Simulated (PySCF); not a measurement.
# From one method to the next for CsN (triplet)

Aim: see what other levels and later steps give for CsN (triplet).

Computed with PySCF 2.14.0. Level: method and basis as typed in the scripts.

8 further runs of the same task are left out: 1 for a known fault of the program, 7 that didn't finish.

**1. Starting geometry**

CsN (triplet): 2 atoms, charge 0, spin multiplicity 3.

Bond lengths: Cs1–N2 2.860 Å.

**2. The run that the others are compared with**

input.py

```python
from pyscf import gto, scf, mp

mol = gto.M(
    atom='Cs 0 0 0; N 0 0 2.86',
    basis='def2-tzvpp',
    ecp={'Cs': 'def2-tzvpp'},
    charge=0,
    spin=2,
    symmetry=True,
    verbose=4,
)
mf = scf.UHF(mol)
mf.kernel()
mp.MP2(mf, frozen=1).kernel()
mf.dip_moment()
print('orbital energies (hartree):', [e[max(0, n-3):n+3].round(4) for e, n in zip(mf.mo_energy, mol.nelec)])
```

On the command line:

```console
$ python input.py
```

The program printed, shortened:

```text
[lines on the frontier levels of each cycle are left out]
PySCF version 2.14.0

[INPUT] verbose = 4
[INPUT] num. atoms = 2
[INPUT] num. electrons = 16
[INPUT] charge = 0
[INPUT] spin (= nelec alpha-beta = 2S) = 2
[INPUT] symmetry True subgroup None
[INPUT] Mole.unit = angstrom
[INPUT] Symbol           X                Y                Z      unit          X                Y                Z       unit  Magmom
[INPUT]  1 Cs     0.000000000000   0.000000000000   0.000000000000 AA    0.000000000000   0.000000000000   0.000000000000 Bohr   0.0
[INPUT]  2 N      0.000000000000   0.000000000000   2.860000000000 AA    0.000000000000   0.000000000000   5.404616716256 Bohr   0.0

nuclear repulsion = 11.656700799986
point group symmetry = Coov
symmetry origin: [0.         0.         0.61019866]
symmetry axis x: [1. 0. 0.]
symmetry axis y: [0. 1. 0.]
symmetry axis z: [0. 0. 1.]
num. orbitals of irrep A1 = 23
num. orbitals of irrep E1x = 13
num. orbitals of irrep E1y = 13
num. orbitals of irrep E2x = 7
num. orbitals of irrep E2y = 7
num. orbitals of irrep E3x = 2
num. orbitals of irrep E3y = 2
number of shells = 23
number of NR pGTOs = 93
number of NR cGTOs = 67
basis = def2-tzvpp
ecp = {'Cs': 'def2-tzvpp'}

******** <class 'pyscf.scf.uhf_symm.SymAdaptedUHF'> ********
method = SymAdaptedUHF
initial guess = minao
damping factor = 0
level_shift factor = 0
DIIS = <class 'pyscf.scf.diis.CDIIS'>
diis_start_cycle = 1
diis_space = 8
diis_damp = 0
SCF conv_tol = 1e-09
SCF conv_tol_grad = None
SCF max_cycles = 50
direct_scf = True
direct_scf_tol = 1e-13
number electrons alpha = 9  beta = 7
Freeze 0 electrons in irreps []
    16 free electrons in irreps A1 E1x E1y E2x E2y E3x E3y
Set gradient conv threshold to 3.16228e-05
init E= -70.3071351768607

cycle= 1 E= -74.2062124097828  delta_E= -3.9  |g|= 0.259  |ddm|= 1.44
cycle= 2 E= -74.2301629466671  delta_E= -0.024  |g|= 0.0503  |ddm|= 0.319
cycle= 3 E= -74.2324407381584  delta_E= -0.00228  |g|= 0.0223  |ddm|= 0.0756
cycle= 4 E= -74.2330844449423  delta_E= -0.000644  |g|= 0.0125  |ddm|= 0.0379
cycle= 5 E= -74.2334542806793  delta_E= -0.00037  |g|= 0.00702  |ddm|= 0.0341
cycle= 6 E= -74.2336310769198  delta_E= -0.000177  |g|= 0.00392  |ddm|= 0.0359
cycle= 7 E= -74.2336998749222  delta_E= -6.88e-05  |g|= 0.00169  |ddm|= 0.0301
cycle= 8 E= -74.2337230408838  delta_E= -2.32e-05  |g|= 0.000497  |ddm|= 0.0252
cycle= 9 E= -74.2337253585576  delta_E= -2.32e-06  |g|= 0.000224  |ddm|= 0.00726
cycle= 10 E= -74.2337257546522  delta_E= -3.96e-07  |g|= 0.000115  |ddm|= 0.00215
cycle= 11 E= -74.2337258535721  delta_E= -9.89e-08  |g|= 2.21e-05  |ddm|= 0.00165
cycle= 12 E= -74.2337258545734  delta_E= -1e-09  |g|= 7.19e-06  |ddm|= 0.00014
cycle= 13 E= -74.2337258548034  delta_E= -2.3e-10  |g|= 2.91e-06  |ddm|= 6.34e-05
Extra cycle  E= -74.2337258548292  delta_E= -2.58e-11  |g|= 1.75e-06  |ddm|= 1.02e-05
converged SCF energy = -74.2337258548292  <S^2> = 2.0350823  2S+1 = 3.0232978

******** <class 'pyscf.mp.ump2.UMP2'> ********
nocc = (np.int64(8), np.int64(6)), nmo = (66, 66)
frozen orbitals 1
E(UMP2) = -74.5115513282641  E_corr = -0.277825473434843
E(SCS-UMP2) = -74.5052474643235  E_corr = -0.271521609494239
E_corr(same-spin) = -0.0713872599548915
E_corr(oppo-spin) = -0.206438213479951
Dipole moment(X, Y, Z, Debye):  0.00000,  0.00000, -10.44922
orbital energies (hartree): [array([-0.3483, -0.3483, -0.2783, -0.0043,  0.0226,  0.0226]), array([-0.6649, -0.6031, -0.1817, -0.0044,  0.0221,  0.0221])]
```

Run time: 1.2 s. Hardware: 1 thread, shared host.

Base result: E(SCF) = -74.233726 Eh, 13 cycles, E(MP2) − E(SCF) = -0.27783 Eh, ⟨S²⟩ = 2.035, μ = 10.45 D (of the SCF density).

The bond length is a typed value, not an optimised one. The triplet is typed in the script; nothing here shows that it is the ground state.

**3. SCF alone**

Variant 1 changes step after the SCF: mp2 → none.

input.py, as its differences from that of step 2:

```diff
@@ -1,2 +1,2 @@
-from pyscf import gto, scf, mp
+from pyscf import gto, scf
 
@@ -13,3 +13,2 @@
 mf.kernel()
-mp.MP2(mf, frozen=1).kernel()
 mf.dip_moment()
```

On the command line:

```console
$ python input.py
```

The program printed:

```text
[lines on the frontier levels of each cycle are left out]
PySCF version 2.14.0

[INPUT] verbose = 4
[INPUT] num. atoms = 2
[INPUT] num. electrons = 16
[INPUT] charge = 0
[INPUT] spin (= nelec alpha-beta = 2S) = 2
[INPUT] symmetry True subgroup None
[INPUT] Mole.unit = angstrom
[INPUT] Symbol           X                Y                Z      unit          X                Y                Z       unit  Magmom
[INPUT]  1 Cs     0.000000000000   0.000000000000   0.000000000000 AA    0.000000000000   0.000000000000   0.000000000000 Bohr   0.0
[INPUT]  2 N      0.000000000000   0.000000000000   2.860000000000 AA    0.000000000000   0.000000000000   5.404616716256 Bohr   0.0

nuclear repulsion = 11.656700799986
point group symmetry = Coov
symmetry origin: [0.         0.         0.61019866]
symmetry axis x: [1. 0. 0.]
symmetry axis y: [0. 1. 0.]
symmetry axis z: [0. 0. 1.]
num. orbitals of irrep A1 = 23
num. orbitals of irrep E1x = 13
num. orbitals of irrep E1y = 13
num. orbitals of irrep E2x = 7
num. orbitals of irrep E2y = 7
num. orbitals of irrep E3x = 2
num. orbitals of irrep E3y = 2
number of shells = 23
number of NR pGTOs = 93
number of NR cGTOs = 67
basis = def2-tzvpp
ecp = {'Cs': 'def2-tzvpp'}

******** <class 'pyscf.scf.uhf_symm.SymAdaptedUHF'> ********
method = SymAdaptedUHF
initial guess = minao
damping factor = 0
level_shift factor = 0
DIIS = <class 'pyscf.scf.diis.CDIIS'>
diis_start_cycle = 1
diis_space = 8
diis_damp = 0
SCF conv_tol = 1e-09
SCF conv_tol_grad = None
SCF max_cycles = 50
direct_scf = True
direct_scf_tol = 1e-13
number electrons alpha = 9  beta = 7
Freeze 0 electrons in irreps []
    16 free electrons in irreps A1 E1x E1y E2x E2y E3x E3y
Set gradient conv threshold to 3.16228e-05
init E= -70.3071351768607

cycle= 1 E= -74.2062124097828  delta_E= -3.9  |g|= 0.259  |ddm|= 1.44
cycle= 2 E= -74.2301629466671  delta_E= -0.024  |g|= 0.0503  |ddm|= 0.319
cycle= 3 E= -74.2324407381584  delta_E= -0.00228  |g|= 0.0223  |ddm|= 0.0756
cycle= 4 E= -74.2330844449423  delta_E= -0.000644  |g|= 0.0125  |ddm|= 0.0379
cycle= 5 E= -74.2334542806793  delta_E= -0.00037  |g|= 0.00702  |ddm|= 0.0341
cycle= 6 E= -74.2336310769198  delta_E= -0.000177  |g|= 0.00392  |ddm|= 0.0359
cycle= 7 E= -74.2336998749222  delta_E= -6.88e-05  |g|= 0.00169  |ddm|= 0.0301
cycle= 8 E= -74.2337230408838  delta_E= -2.32e-05  |g|= 0.000497  |ddm|= 0.0252
cycle= 9 E= -74.2337253585576  delta_E= -2.32e-06  |g|= 0.000224  |ddm|= 0.00726
cycle= 10 E= -74.2337257546522  delta_E= -3.96e-07  |g|= 0.000115  |ddm|= 0.00215
cycle= 11 E= -74.2337258535721  delta_E= -9.89e-08  |g|= 2.21e-05  |ddm|= 0.00165
cycle= 12 E= -74.2337258545734  delta_E= -1e-09  |g|= 7.19e-06  |ddm|= 0.00014
cycle= 13 E= -74.2337258548034  delta_E= -2.3e-10  |g|= 2.91e-06  |ddm|= 6.34e-05
Extra cycle  E= -74.2337258548292  delta_E= -2.58e-11  |g|= 1.75e-06  |ddm|= 1.02e-05
converged SCF energy = -74.2337258548292  <S^2> = 2.0350823  2S+1 = 3.0232978
Dipole moment(X, Y, Z, Debye):  0.00000,  0.00000, -10.44922
orbital energies (hartree): [array([-0.3483, -0.3483, -0.2783, -0.0043,  0.0226,  0.0226]), array([-0.6649, -0.6031, -0.1817, -0.0044,  0.0221,  0.0221])]
```

Run time: 0.93 s. Hardware: 1 thread, shared host.

Outcome: E(SCF) = -74.233726 Eh (no change), 13 cycles, ⟨S²⟩ = 2.035, μ = 10.45 D.

**4. Bp86 (UKS)**

Variant 2 changes functional: none (Hartree–Fock) → bp86; SCF type: UHF → UKS; step after the SCF: mp2 → analyze.

input.py, as its differences from that of step 2:

```diff
@@ -1,2 +1,2 @@
-from pyscf import gto, scf, mp
+from pyscf import gto, dft
 
@@ -11,5 +11,5 @@
 )
-mf = scf.UHF(mol)
+mf = dft.UKS(mol, xc='bp86')
 mf.kernel()
-mp.MP2(mf, frozen=1).kernel()
+mf.mulliken_pop()
 mf.dip_moment()
```

On the command line:

```console
$ python input.py
```

The program printed:

```text
[lines on the frontier levels of each cycle are left out]
PySCF version 2.14.0

[INPUT] verbose = 4
[INPUT] num. atoms = 2
[INPUT] num. electrons = 16
[INPUT] charge = 0
[INPUT] spin (= nelec alpha-beta = 2S) = 2
[INPUT] symmetry True subgroup None
[INPUT] Mole.unit = angstrom
[INPUT] Symbol           X                Y                Z      unit          X                Y                Z       unit  Magmom
[INPUT]  1 Cs     0.000000000000   0.000000000000   0.000000000000 AA    0.000000000000   0.000000000000   0.000000000000 Bohr   0.0
[INPUT]  2 N      0.000000000000   0.000000000000   2.860000000000 AA    0.000000000000   0.000000000000   5.404616716256 Bohr   0.0

nuclear repulsion = 11.656700799986
point group symmetry = Coov
symmetry origin: [0.         0.         0.61019866]
symmetry axis x: [1. 0. 0.]
symmetry axis y: [0. 1. 0.]
symmetry axis z: [0. 0. 1.]
num. orbitals of irrep A1 = 23
num. orbitals of irrep E1x = 13
num. orbitals of irrep E1y = 13
num. orbitals of irrep E2x = 7
num. orbitals of irrep E2y = 7
num. orbitals of irrep E3x = 2
num. orbitals of irrep E3y = 2
number of shells = 23
number of NR pGTOs = 93
number of NR cGTOs = 67
basis = def2-tzvpp
ecp = {'Cs': 'def2-tzvpp'}

******** <class 'pyscf.dft.uks_symm.SymAdaptedUKS'> ********
method = SymAdaptedUKS
initial guess = minao
damping factor = 0
level_shift factor = 0
DIIS = <class 'pyscf.scf.diis.CDIIS'>
diis_start_cycle = 1
diis_space = 8
diis_damp = 0
SCF conv_tol = 1e-09
SCF conv_tol_grad = None
SCF max_cycles = 50
direct_scf = True
direct_scf_tol = 1e-13
number electrons alpha = 9  beta = 7
XC library pyscf.dft.libxc version 7.0.0
    S. Lehtola, C. Steigemann, M. J.T. Oliveira, and M. A.L. Marques.,  SoftwareX 7, 1–5 (2018)
XC functionals = bp86
    A. D. Becke.,  Phys. Rev. A 38, 3098 (1988)
    J. P. Perdew.,  Phys. Rev. B 33, 8822 (1986)
radial grids:
    Treutler-Ahlrichs [JCP 102, 346 (1995); DOI:10.1063/1.469408] (M4) radial grids

becke partition: Becke, JCP 88, 2547 (1988); DOI:10.1063/1.454033
pruning grids: <function nwchem_prune>
grids dens level: 3
symmetrized grids: True
atomic radii adjust function: <function treutler_atomic_radii_adjust>
small_rho_cutoff = 0
Freeze 0 electrons in irreps []
    16 free electrons in irreps A1 E1x E1y E2x E2y E3x E3y
Set gradient conv threshold to 3.16228e-05
tot grids = 37616
init E= -71.4259132544702

cycle= 1 E= -74.781895992347  delta_E= -3.36  |g|= 0.238  |ddm|= 1.45
cycle= 2 E= -73.8395322100482  delta_E= 0.942  |g|= 0.873  |ddm|= 1.66
cycle= 3 E= -74.8070126961657  delta_E= -0.967  |g|= 0.182  |ddm|= 1.53
cycle= 4 E= -74.8312443219657  delta_E= -0.0242  |g|= 0.0429  |ddm|= 0.304
cycle= 5 E= -74.8323779884671  delta_E= -0.00113  |g|= 0.0495  |ddm|= 0.332
cycle= 6 E= -74.8336036440053  delta_E= -0.00123  |g|= 0.0333  |ddm|= 0.0514
cycle= 7 E= -74.8341914881982  delta_E= -0.000588  |g|= 0.0199  |ddm|= 0.0312
cycle= 8 E= -74.8345011284005  delta_E= -0.00031  |g|= 0.00249  |ddm|= 0.0374
cycle= 9 E= -74.8345060429382  delta_E= -4.91e-06  |g|= 0.00128  |ddm|= 0.0104
cycle= 10 E= -74.8345074055409  delta_E= -1.36e-06  |g|= 3.49e-05  |ddm|= 0.00282
cycle= 11 E= -74.8345074058434  delta_E= -3.03e-10  |g|= 3.19e-05  |ddm|= 0.000144
cycle= 12 E= -74.8345074067188  delta_E= -8.75e-10  |g|= 3.54e-06  |ddm|= 8.8e-05
Extra cycle  E= -74.834507406503  delta_E= 2.16e-10  |g|= 1.7e-05  |ddm|= 4.77e-05
converged SCF energy = -74.834507406503  <S^2> = 2.0681729  2S+1 = 3.0451094
 ** Mulliken pop       alpha | beta **
pop of  0 Cs 5s       -0.16493 | -0.16829
pop of  0 Cs 6s        0.82893 | 0.83945
pop of  0 Cs 7s        0.33882 | 0.33612
pop of  0 Cs 8s        0.04284 | 0.17415
pop of  0 Cs 9s       -0.00934 | -0.02611
pop of  0 Cs 5px       0.89744 | 0.89556
pop of  0 Cs 5py       0.89744 | 0.89556
pop of  0 Cs 5pz       0.90046 | 0.89378
pop of  0 Cs 6px       0.10341 | 0.10355
pop of  0 Cs 6py       0.10341 | 0.10355
pop of  0 Cs 6pz       0.09479 | 0.10079
pop of  0 Cs 7px       0.00454 | 0.00040
pop of  0 Cs 7py       0.00454 | 0.00040
pop of  0 Cs 7pz       0.00707 | 0.03687
pop of  0 Cs 5dxy      0.00000 | 0.00000
pop of  0 Cs 5dyz      0.00549 | 0.00014
pop of  0 Cs 5dz^2     0.02758 | 0.03560
pop of  0 Cs 5dxz      0.00549 | 0.00014
pop of  0 Cs 5dx2-y2    0.00000 | 0.00000
pop of  0 Cs 6dxy      0.00000 | 0.00000
pop of  0 Cs 6dyz      0.02024 | 0.00008
pop of  0 Cs 6dz^2     0.01322 | 0.02780
pop of  0 Cs 6dxz      0.02024 | 0.00008
pop of  0 Cs 6dx2-y2    0.00000 | 0.00000
pop of  0 Cs 7dxy      0.00000 | 0.00000
pop of  0 Cs 7dyz      0.00318 | -0.00000
pop of  0 Cs 7dz^2     0.00335 | 0.00385
pop of  0 Cs 7dxz      0.00318 | -0.00000
pop of  0 Cs 7dx2-y2    0.00000 | 0.00000
pop of  0 Cs 4f-3      0.00000 | 0.00000
pop of  0 Cs 4f-2      0.00000 | 0.00000
pop of  0 Cs 4f-1      0.00015 | 0.00002
pop of  0 Cs 4f+0      0.00059 | 0.00052
pop of  0 Cs 4f+1      0.00015 | 0.00002
pop of  0 Cs 4f+2      0.00000 | 0.00000
pop of  0 Cs 4f+3      0.00000 | 0.00000
pop of  1 N 1s        0.41145 | 0.41174
pop of  1 N 2s        0.57291 | 0.57379
pop of  1 N 3s        0.34066 | 0.31044
pop of  1 N 4s        0.45842 | 0.44068
pop of  1 N 5s        0.21422 | 0.25446
pop of  1 N 2px       0.35688 | 0.00003
pop of  1 N 2py       0.35688 | 0.00003
pop of  1 N 2pz       0.32799 | 0.25173
pop of  1 N 3px       0.34587 | 0.00007
pop of  1 N 3py       0.34587 | 0.00007
pop of  1 N 3pz       0.32140 | 0.25645
pop of  1 N 4px       0.26243 | 0.00014
pop of  1 N 4py       0.26243 | 0.00014
pop of  1 N 4pz       0.26871 | 0.24534
pop of  1 N 3dxy      0.00000 | 0.00000
pop of  1 N 3dyz      0.00000 | 0.00000
pop of  1 N 3dz^2     0.00009 | 0.00006
pop of  1 N 3dxz      0.00000 | 0.00000
pop of  1 N 3dx2-y2    0.00000 | 0.00000
pop of  1 N 4dxy      0.00000 | 0.00000
pop of  1 N 4dyz      0.00034 | 0.00003
pop of  1 N 4dz^2     0.00076 | 0.00076
pop of  1 N 4dxz      0.00034 | 0.00003
pop of  1 N 4dx2-y2    0.00000 | 0.00000
pop of  1 N 4f-3      0.00000 | 0.00000
pop of  1 N 4f-2      0.00000 | 0.00000
pop of  1 N 4f-1      0.00002 | 0.00000
pop of  1 N 4f+0      0.00003 | 0.00002
pop of  1 N 4f+1      0.00002 | 0.00000
pop of  1 N 4f+2      0.00000 | 0.00000
pop of  1 N 4f+3      0.00000 | 0.00000
In total             9.00000 | 7.00000
 ** Mulliken atomic charges   ( Nelec_alpha | Nelec_beta ) **
charge of  0Cs =      0.59372  (     4.15229      4.25399 )
charge of  1N =     -0.59372  (     4.84771      2.74601 )
Dipole moment(X, Y, Z, Debye):  0.00000,  0.00000, -7.17119
orbital energies (hartree): [array([-0.168 , -0.168 , -0.1276, -0.0556, -0.0125, -0.0125]), array([-0.4921, -0.4439, -0.0901, -0.0576, -0.0569, -0.0569])]
```

It took 2.9 s on 1 thread, shared host.

Result: E(SCF) = -74.834507 Eh, 12 cycles, ⟨S²⟩ = 2.068, μ = 7.17 D.

**5. Revpbe (UKS)**

Variant 3 changes functional: none (Hartree–Fock) → revpbe; SCF type: UHF → UKS; step after the SCF: mp2 → analyze.

input.py, as its differences from that of step 2:

```diff
@@ -1,2 +1,2 @@
-from pyscf import gto, scf, mp
+from pyscf import gto, dft
 
@@ -11,5 +11,5 @@
 )
-mf = scf.UHF(mol)
+mf = dft.UKS(mol, xc='revpbe')
 mf.kernel()
-mp.MP2(mf, frozen=1).kernel()
+mf.mulliken_pop()
 mf.dip_moment()
```

On the command line:

```console
$ python input.py
```

The program printed:

```text
[lines on the frontier levels of each cycle are left out]
PySCF version 2.14.0

[INPUT] verbose = 4
[INPUT] num. atoms = 2
[INPUT] num. electrons = 16
[INPUT] charge = 0
[INPUT] spin (= nelec alpha-beta = 2S) = 2
[INPUT] symmetry True subgroup None
[INPUT] Mole.unit = angstrom
[INPUT] Symbol           X                Y                Z      unit          X                Y                Z       unit  Magmom
[INPUT]  1 Cs     0.000000000000   0.000000000000   0.000000000000 AA    0.000000000000   0.000000000000   0.000000000000 Bohr   0.0
[INPUT]  2 N      0.000000000000   0.000000000000   2.860000000000 AA    0.000000000000   0.000000000000   5.404616716256 Bohr   0.0

nuclear repulsion = 11.656700799986
point group symmetry = Coov
symmetry origin: [0.         0.         0.61019866]
symmetry axis x: [1. 0. 0.]
symmetry axis y: [0. 1. 0.]
symmetry axis z: [0. 0. 1.]
num. orbitals of irrep A1 = 23
num. orbitals of irrep E1x = 13
num. orbitals of irrep E1y = 13
num. orbitals of irrep E2x = 7
num. orbitals of irrep E2y = 7
num. orbitals of irrep E3x = 2
num. orbitals of irrep E3y = 2
number of shells = 23
number of NR pGTOs = 93
number of NR cGTOs = 67
basis = def2-tzvpp
ecp = {'Cs': 'def2-tzvpp'}

******** <class 'pyscf.dft.uks_symm.SymAdaptedUKS'> ********
method = SymAdaptedUKS
initial guess = minao
damping factor = 0
level_shift factor = 0
DIIS = <class 'pyscf.scf.diis.CDIIS'>
diis_start_cycle = 1
diis_space = 8
diis_damp = 0
SCF conv_tol = 1e-09
SCF conv_tol_grad = None
SCF max_cycles = 50
direct_scf = True
direct_scf_tol = 1e-13
number electrons alpha = 9  beta = 7
XC library pyscf.dft.libxc version 7.0.0
    S. Lehtola, C. Steigemann, M. J.T. Oliveira, and M. A.L. Marques.,  SoftwareX 7, 1–5 (2018)
XC functionals = revpbe
    Y. Zhang and W. Yang.,  Phys. Rev. Lett. 80, 890 (1998)
    J. P. Perdew, K. Burke, and M. Ernzerhof.,  Phys. Rev. Lett. 77, 3865 (1996)
    J. P. Perdew, K. Burke, and M. Ernzerhof.,  Phys. Rev. Lett. 78, 1396 (1997)
radial grids:
    Treutler-Ahlrichs [JCP 102, 346 (1995); DOI:10.1063/1.469408] (M4) radial grids

becke partition: Becke, JCP 88, 2547 (1988); DOI:10.1063/1.454033
pruning grids: <function nwchem_prune>
grids dens level: 3
symmetrized grids: True
atomic radii adjust function: <function treutler_atomic_radii_adjust>
small_rho_cutoff = 0
Freeze 0 electrons in irreps []
    16 free electrons in irreps A1 E1x E1y E2x E2y E3x E3y
Set gradient conv threshold to 3.16228e-05
tot grids = 37616
init E= -71.403648173421

cycle= 1 E= -74.7524804567404  delta_E= -3.35  |g|= 0.244  |ddm|= 1.46
cycle= 2 E= -73.7309355709335  delta_E= 1.02  |g|= 0.899  |ddm|= 1.86
cycle= 3 E= -74.7798025306995  delta_E= -1.05  |g|= 0.187  |ddm|= 1.72
cycle= 4 E= -74.8067037408203  delta_E= -0.0269  |g|= 0.0375  |ddm|= 0.341
cycle= 5 E= -74.8037793882674  delta_E= 0.00292  |g|= 0.0763  |ddm|= 0.363
cycle= 6 E= -74.8079906186696  delta_E= -0.00421  |g|= 0.0376  |ddm|= 0.0975
cycle= 7 E= -74.8092365014635  delta_E= -0.00125  |g|= 0.00287  |ddm|= 0.0872
cycle= 8 E= -74.8092330078325  delta_E= 3.49e-06  |g|= 0.00339  |ddm|= 0.0108
cycle= 9 E= -74.8092432276078  delta_E= -1.02e-05  |g|= 0.000679  |ddm|= 0.0102
cycle= 10 E= -74.809243628212  delta_E= -4.01e-07  |g|= 8.64e-05  |ddm|= 0.00134
cycle= 11 E= -74.8092436346522  delta_E= -6.44e-09  |g|= 1.54e-05  |ddm|= 0.000173
cycle= 12 E= -74.8092436348595  delta_E= -2.07e-10  |g|= 2.41e-06  |ddm|= 3.38e-05
Extra cycle  E= -74.8092436346822  delta_E= 1.77e-10  |g|= 1.46e-05  |ddm|= 4.27e-05
converged SCF energy = -74.8092436346822  <S^2> = 2.0898692  2S+1 = 3.0593262
 ** Mulliken pop       alpha | beta **
pop of  0 Cs 5s       -0.16481 | -0.16861
pop of  0 Cs 6s        0.82822 | 0.83979
pop of  0 Cs 7s        0.33942 | 0.33610
pop of  0 Cs 8s        0.04065 | 0.19449
pop of  0 Cs 9s       -0.00901 | -0.02181
pop of  0 Cs 5px       0.90052 | 0.89872
pop of  0 Cs 5py       0.90052 | 0.89872
pop of  0 Cs 5pz       0.90484 | 0.89782
pop of  0 Cs 6px       0.09989 | 0.10010
pop of  0 Cs 6py       0.09989 | 0.10010
pop of  0 Cs 6pz       0.09066 | 0.09703
pop of  0 Cs 7px       0.00564 | 0.00075
pop of  0 Cs 7py       0.00564 | 0.00075
pop of  0 Cs 7pz       0.00750 | 0.04123
pop of  0 Cs 5dxy      0.00000 | 0.00000
pop of  0 Cs 5dyz      0.00511 | 0.00014
pop of  0 Cs 5dz^2     0.02705 | 0.03351
pop of  0 Cs 5dxz      0.00511 | 0.00014
pop of  0 Cs 5dx2-y2    0.00000 | 0.00000
pop of  0 Cs 6dxy      0.00000 | 0.00000
pop of  0 Cs 6dyz      0.01953 | 0.00007
pop of  0 Cs 6dz^2     0.01188 | 0.02133
pop of  0 Cs 6dxz      0.01953 | 0.00007
pop of  0 Cs 6dx2-y2    0.00000 | 0.00000
pop of  0 Cs 7dxy      0.00000 | 0.00000
pop of  0 Cs 7dyz      0.00384 | -0.00000
pop of  0 Cs 7dz^2     0.00390 | 0.00541
pop of  0 Cs 7dxz      0.00384 | -0.00000
pop of  0 Cs 7dx2-y2    0.00000 | 0.00000
pop of  0 Cs 4f-3      0.00000 | 0.00000
pop of  0 Cs 4f-2      0.00000 | 0.00000
pop of  0 Cs 4f-1      0.00015 | 0.00002
pop of  0 Cs 4f+0      0.00061 | 0.00053
pop of  0 Cs 4f+1      0.00015 | 0.00002
pop of  0 Cs 4f+2      0.00000 | 0.00000
pop of  0 Cs 4f+3      0.00000 | 0.00000
pop of  1 N 1s        0.41168 | 0.41190
pop of  1 N 2s        0.57273 | 0.57369
pop of  1 N 3s        0.33747 | 0.30940
pop of  1 N 4s        0.47230 | 0.44836
pop of  1 N 5s        0.20242 | 0.24604
pop of  1 N 2px       0.35659 | 0.00003
pop of  1 N 2py       0.35659 | 0.00003
pop of  1 N 2pz       0.32866 | 0.24326
pop of  1 N 3px       0.35578 | 0.00008
pop of  1 N 3py       0.35578 | 0.00008
pop of  1 N 3pz       0.33145 | 0.25457
pop of  1 N 4px       0.25261 | 0.00008
pop of  1 N 4py       0.25261 | 0.00008
pop of  1 N 4pz       0.26146 | 0.23505
pop of  1 N 3dxy      0.00000 | 0.00000
pop of  1 N 3dyz      0.00000 | 0.00000
pop of  1 N 3dz^2     0.00010 | 0.00006
pop of  1 N 3dxz      0.00000 | 0.00000
pop of  1 N 3dx2-y2    0.00000 | 0.00000
pop of  1 N 4dxy      0.00000 | 0.00000
pop of  1 N 4dyz      0.00034 | 0.00003
pop of  1 N 4dz^2     0.00077 | 0.00080
pop of  1 N 4dxz      0.00034 | 0.00003
pop of  1 N 4dx2-y2    0.00000 | 0.00000
pop of  1 N 4f-3      0.00000 | 0.00000
pop of  1 N 4f-2      0.00000 | 0.00000
pop of  1 N 4f-1      0.00002 | 0.00000
pop of  1 N 4f+0      0.00003 | 0.00002
pop of  1 N 4f+1      0.00002 | 0.00000
pop of  1 N 4f+2      0.00000 | 0.00000
pop of  1 N 4f+3      0.00000 | 0.00000
In total             9.00000 | 7.00000
 ** Mulliken atomic charges   ( Nelec_alpha | Nelec_beta ) **
charge of  0Cs =      0.57334  (     4.15026      4.27640 )
charge of  1N =     -0.57334  (     4.84974      2.72360 )
Dipole moment(X, Y, Z, Debye):  0.00000,  0.00000, -6.89511
orbital energies (hartree): [array([-0.167 , -0.167 , -0.126 , -0.0569, -0.0131, -0.0131]), array([-0.4889, -0.4395, -0.0848, -0.058 , -0.0504, -0.0504])]
```

Wall time 2.9 s (1 thread, shared host).

This run: E(SCF) = -74.809244 Eh, 12 cycles, ⟨S²⟩ = 2.090, μ = 6.90 D.

[end of part 1 of 2]
